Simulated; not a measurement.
# CH₆BNSi: one molecule under many settings, part 2 of 2

Gaussian basis; the settings change from run to run.

## Step 7: SVWN5/STO-3G

File in.yaml:

```yaml
crystal:
  periodic: [false, false, false]
  atoms:
    - {symbol: B, position_ang: [-1.809650, 0.616986, -0.808685]}
    - {symbol: Si, position_ang: [-0.103143, -0.419344, -0.626370]}
    - {symbol: N, position_ang: [1.129045, 0.465196, 0.241097]}
    - {symbol: C, position_ang: [1.662968, 0.072978, 1.309208]}
    - {symbol: H, position_ang: [-2.730421, 0.117195, -1.387362]}
    - {symbol: H, position_ang: [-1.959035, 1.718421, -0.371255]}
    - {symbol: H, position_ang: [0.433353, -0.684451, -1.992134]}
    - {symbol: H, position_ang: [-0.384811, -1.745189, 0.021404]}
    - {symbol: H, position_ang: [2.423253, 0.686462, 1.807168]}
    - {symbol: H, position_ang: [1.421340, -0.879353, 1.809830]}
basis:
  gaussian: {orbitals: STO-3G}
hamiltonian: {xc: {name: SVWN5}}
output: {forces: true}
```

Launch:

```bash
$ dft run in.yaml --threads 2 --pin off --events-out ev --progress --plain --max-ram 4352MiB
```

The program printed, cut to the lines that bear on the results:

```text
Functional definition: SVWN5
  name "SVWN5"
  cite "Dirac, Proc. Camb. Phil. Soc. 26, 376 (1930) doi:10.1017/S0305004100016108"
  cite "Slater, Phys. Rev. 81, 385 (1951) doi:10.1103/PhysRev.81.385"
  cite "Vosko, Wilk & Nusair, Can. J. Phys. 58, 1200 (1980) doi:10.1139/p80-159"
[...]
378 factors; integrals over basis functions are off by at most 6.9e-5 eV
[...]
mean field -10980.68610182 eV, -403.5327712654 hartree, gradient 7.1e-5 eV, S^2 0.000000; 1 other end points of the search recorded, 0 dependent functions left out
[...]
reference -10980.68612331 eV, -403.5327720552 hartree; 19, 19 occupied and 11, 11 virtual orbitals, 378 factors
Total energy: -10980.68612331 eV, -403.5327720552 hartree
Atom 0 at    -1.809650     0.616986    -0.808685 Å, force     0.442335    -0.282120     0.031172 eV/Å
Atom 1 at    -0.103143    -0.419344    -0.626370 Å, force    -1.613826    -1.011546    -0.796537 eV/Å
Atom 2 at     1.129045     0.465196     0.241097 Å, force    -0.338474     2.070397    -2.301122 eV/Å
Atom 3 at     1.662968     0.072978     1.309208 Å, force     0.518660    -1.084105     1.682708 eV/Å
Atom 4 at    -2.730421     0.117195    -1.387362 Å, force     0.422311     0.209316     0.271743 eV/Å
Atom 5 at    -1.959035     1.718421    -0.371255 Å, force     0.102380    -0.465660    -0.176730 eV/Å
Atom 6 at     0.433353    -0.684451    -1.992134 Å, force    -0.214415     0.151173     0.761127 eV/Å
Atom 7 at    -0.384811    -1.745189     0.021404 Å, force     0.159641     0.668282    -0.397554 eV/Å
Atom 8 at     2.423253     0.686462     1.807168 Å, force     0.492202     0.300068     0.370782 eV/Å
Atom 9 at     1.421340    -0.879353     1.809830 Å, force     0.029186    -0.555805     0.554411 eV/Å
Dipole moment:    -0.124009    -0.240149     0.039848 e Å
```

Run time: 0.5 s. Hardware: 2 threads of AMD EPYC 7B13, shared host.

Largest force 3.114 eV/Å, dipole 1.31 D.

## Step 8: PBE-QIDH/aug-cc-pVDZ

Edit in.yaml of step 7 so:

```diff
@@ -14,4 +14,4 @@
 basis:
-  gaussian: {orbitals: STO-3G}
-hamiltonian: {xc: {name: SVWN5}}
+  gaussian: {orbitals: aug-cc-pVDZ}
+hamiltonian: {xc: {name: PBE-QIDH}}
 output: {forces: true}
```

The command is unchanged.

The program printed, cut to the lines that bear on the results:

```text
Functional definition: PBE-QIDH
  name "PBE-QIDH"
  cite "Brémond, Sancho-García, Pérez-Jiménez & Adamo, J. Chem. Phys. 141, 031101 (2014) doi:10.1063/1.4890314"
  cite "Perdew, Burke & Ernzerhof, Phys. Rev. Lett. 77, 3865 (1996) doi:10.1103/PhysRevLett.77.3865"
[...]
1478 factors; integrals over basis functions are off by at most 6.9e-4 eV
[...]
mean field -11160.92171965 eV, -410.1563080527 hartree, gradient 6.2e-6 eV, S^2 0.000000; 0 other end points of the search recorded, 0 dependent functions left out
8 core orbitals not correlated: weight in the atoms' cores, before any rotation towards them, 1.000 or more for the frozen orbitals, at most 0.000 for the correlated occupied ones
reference -11160.92174331 eV, -410.1563089222 hartree; 11, 11 occupied and 131, 131 virtual orbitals, 1478 factors
second order -15.34504487 eV of doubles, -0.00000000 eV of singles
[...]
Atom 0 at    -1.809650     0.616986    -0.808685 Å, force    -0.049846     0.044731     0.005490 eV/Å
Atom 1 at    -0.103143    -0.419344    -0.626370 Å, force    -0.373190    -0.418507    -0.310205 eV/Å
Atom 2 at     1.129045     0.465196     0.241097 Å, force     0.190829     0.666068    -0.331329 eV/Å
Atom 3 at     1.662968     0.072978     1.309208 Å, force     0.283002    -0.251692     0.608551 eV/Å
Atom 4 at    -2.730421     0.117195    -1.387362 Å, force    -0.092104    -0.056321    -0.061667 eV/Å
Atom 5 at    -1.959035     1.718421    -0.371255 Å, force    -0.011677     0.111641     0.048052 eV/Å
Atom 6 at     0.433353    -0.684451    -1.992134 Å, force     0.032422    -0.012502    -0.050655 eV/Å
Atom 7 at    -0.384811    -1.745189     0.021404 Å, force     0.006480    -0.042701     0.042495 eV/Å
Atom 8 at     2.423253     0.686462     1.807168 Å, force     0.040437     0.037771     0.017658 eV/Å
Atom 9 at     1.421340    -0.879353     1.809830 Å, force    -0.026353    -0.078488     0.031611 eV/Å
Dipole moment:    -0.027495    -0.146826     0.221986 e Å
```

Wall time 10 s (2 threads of AMD EPYC 7B13, shared host); peak memory 0.56 GiB.

Largest force 0.768 eV/Å, dipole 1.29 D.

## Step 9: HF/cc-pVDZ

This run has relativity set to none, high accuracy, the search for lower states set to off.

Edit in.yaml of step 8 so:

```diff
@@ -14,4 +14,6 @@
 basis:
-  gaussian: {orbitals: aug-cc-pVDZ}
-hamiltonian: {xc: {name: PBE-QIDH}}
+  gaussian: {orbitals: cc-pVDZ}
+hamiltonian: {xc: {name: HF}, pseudopotentials: {relativity: none}}
+accuracy: high
+scf: {lower_state_search: off}
 output: {forces: true}
```

The command is unchanged.

The program printed, cut to the lines that bear on the results:

```text
Functional definition: HF
  name "HF"
  cite "Fock, Z. Phys. 61, 126 (1930) doi:10.1007/BF01340294"
  parent pbe
[...]
2149 factors; integrals over basis functions are off by at most 3.3e-9 eV
[...]
mean field -11139.87380667 eV, -409.3828115174 hartree, gradient 3.4e-8 eV, S^2 0.000000; 0 other end points of the search recorded, 0 dependent functions left out
[...]
reference -11139.87380667 eV, -409.3828115174 hartree; 19, 19 occupied and 71, 71 virtual orbitals, 2149 factors
Total energy: -11139.87380667 eV, -409.3828115174 hartree
Atom 0 at    -1.809650     0.616986    -0.808685 Å, force    -0.311345     0.176291    -0.009833 eV/Å
Atom 1 at    -0.103143    -0.419344    -0.626370 Å, force    -0.008003    -0.550353    -0.327232 eV/Å
Atom 2 at     1.129045     0.465196     0.241097 Å, force     0.628209     0.079828     0.826528 eV/Å
Atom 3 at     1.662968     0.072978     1.309208 Å, force    -0.166385     0.134714    -0.357816 eV/Å
Atom 4 at    -2.730421     0.117195    -1.387362 Å, force    -0.098087    -0.026714    -0.056686 eV/Å
Atom 5 at    -1.959035     1.718421    -0.371255 Å, force    -0.027516     0.105965     0.032726 eV/Å
Atom 6 at     0.433353    -0.684451    -1.992134 Å, force    -0.000810    -0.020743    -0.003555 eV/Å
Atom 7 at    -0.384811    -1.745189     0.021404 Å, force     0.023990     0.040209     0.007769 eV/Å
Atom 8 at     2.423253     0.686462     1.807168 Å, force    -0.091260    -0.095436    -0.050088 eV/Å
Atom 9 at     1.421340    -0.879353     1.809830 Å, force     0.051208     0.156239    -0.061812 eV/Å
Dipole moment:    -0.015194    -0.143113     0.263571 e Å
Checks for a lower state left out: stability, starts, cluster_reference, orbital_swaps, neighbouring_geometries, increment
```

Wall time 2.4 s (2 threads of AMD EPYC 7B13, shared host).

Largest force 1.041 eV/Å, dipole 1.44 D.

## Step 10: rPW86-PBE/def2-mTZVP

Set apart from the defaults: atoms shaken by 0.08 Å, relativity set to none.

File in.yaml:

```yaml
crystal:
  periodic: [false, false, false]
  atoms:
    - {symbol: B, position_ang: [-1.726585, 0.759473, -0.915611]}
    - {symbol: Si, position_ang: [0.034575, -0.474538, -0.668647]}
    - {symbol: N, position_ang: [1.156215, 0.676505, 0.218346]}
    - {symbol: C, position_ang: [1.693343, -0.010751, 1.276091]}
    - {symbol: H, position_ang: [-2.766470, 0.240766, -1.410243]}
    - {symbol: H, position_ang: [-1.853217, 1.757057, -0.409094]}
    - {symbol: H, position_ang: [0.373754, -0.787229, -2.120781]}
    - {symbol: H, position_ang: [-0.262984, -1.730287, 0.039770]}
    - {symbol: H, position_ang: [2.496870, 0.764243, 1.782411]}
    - {symbol: H, position_ang: [1.454348, -0.858936, 1.742861]}
basis:
  gaussian: {orbitals: def2-mTZVP}
hamiltonian: {xc: {name: rPW86-PBE}, pseudopotentials: {relativity: none}}
```

Launched as before.

The program printed:

```text
Functional definition: rPW86-PBE
  name "rPW86-PBE"
  cite "Murray, Lee & Langreth, J. Chem. Theory Comput. 5, 2754 (2009) doi:10.1021/ct900365q"
  cite "Perdew, Burke & Ernzerhof, Phys. Rev. Lett. 77, 3865 (1996) doi:10.1103/PhysRevLett.77.3865"
  parent pbe
  exchange = rpw86_x
  correlation = pbe_c
974 factors; their error is unknown
mean field evaluation 1: about -11184.3846 eV, gradient 5.8e1 eV
mean field evaluation 2: about -11138.3382 eV, gradient 1.3e2 eV
mean field evaluation 4: about -11191.7520 eV, gradient 1.7e1 eV
mean field evaluation 8: about -11192.4614 eV, gradient 9.1e-2 eV
mean field evaluation 16: about -11192.4258 eV, gradient 3.6e-5 eV
mean field -11192.42575866 eV, -411.3140601322 hartree, gradient 3.6e-5 eV, S^2 0.000000; 0 other end points of the search recorded, 0 dependent functions left out
reference -11192.42588881 eV, -411.3140649151 hartree; 19, 19 occupied and 78, 78 virtual orbitals, 974 factors
Total energy: -11192.42588881 eV, -411.3140649151 hartree
```

Run time: 2.2 s. Hardware: 2 threads of AMD EPYC 7B13, shared host.

## Step 11: All runs side by side

| level | charge | multiplicity | geometry | functions | energy (eV) | time |
| --- | --- | --- | --- | --- | --- | --- |
| revPBE/pcseg-2 | 0 | 1 | relaxed | 208 | -11176.668 | 2.3 s |
| wB97X/def2-mTZVP | 0 | 1 | relaxed | 97 | -11176.983 | 2.5 s |
| wPBEh/ANO-RCC-VTZP | 1 | 2 | relaxed | 208 | -11180.693 | 16 s |
| wB97X-V/def2-TZVP | 0 | 1 | shaken | 166 | -11170.652 | 5 s |
| BHLYP/STO-3G | -1 | 2 | relaxed | 30 | -11039.172 | 1.1 s |
| SVWN5/STO-3G | 0 | 1 | relaxed | 30 | -10980.686 | 0.5 s |
| PBE-QIDH/aug-cc-pVDZ | 0 | 1 | relaxed | 150 | -11166.037 | 10 s |
| HF/cc-pVDZ | 0 | 1 | relaxed | 90 | -11139.874 | 2.4 s |
| rPW86-PBE/def2-mTZVP | 0 | 1 | shaken | 97 | -11192.426 | 2.2 s |

## Step 12: Summary of results

What follows sums up all 2 parts.

```
                                         quantity                     value
                                             runs                         9
                                         quickest       SVWN5/STO-3G, 0.5 s
                                          slowest  wPBEh/ANO-RCC-VTZP, 16 s
spread of total energies, same state and geometry                  196.3 eV
                  dipole, same state and geometry            1.15 to 1.44 D
```

In words: wPBEh/ANO-RCC-VTZP took 31 times as long as SVWN5/STO-3G. The jobs differ in tasks and options as well as level. The totals spread over 196 eV; they can't be compared across methods or bases. At the PBE0-D4/def2-TZVP geometry and in the same state, runs without warnings or point charges leave forces up to 3.11 eV/Å (SVWN5/STO-3G), against 25.4 eV/Å where the atoms were moved. At that geometry and state the dipole changes by 26 % between the lowest and highest value.
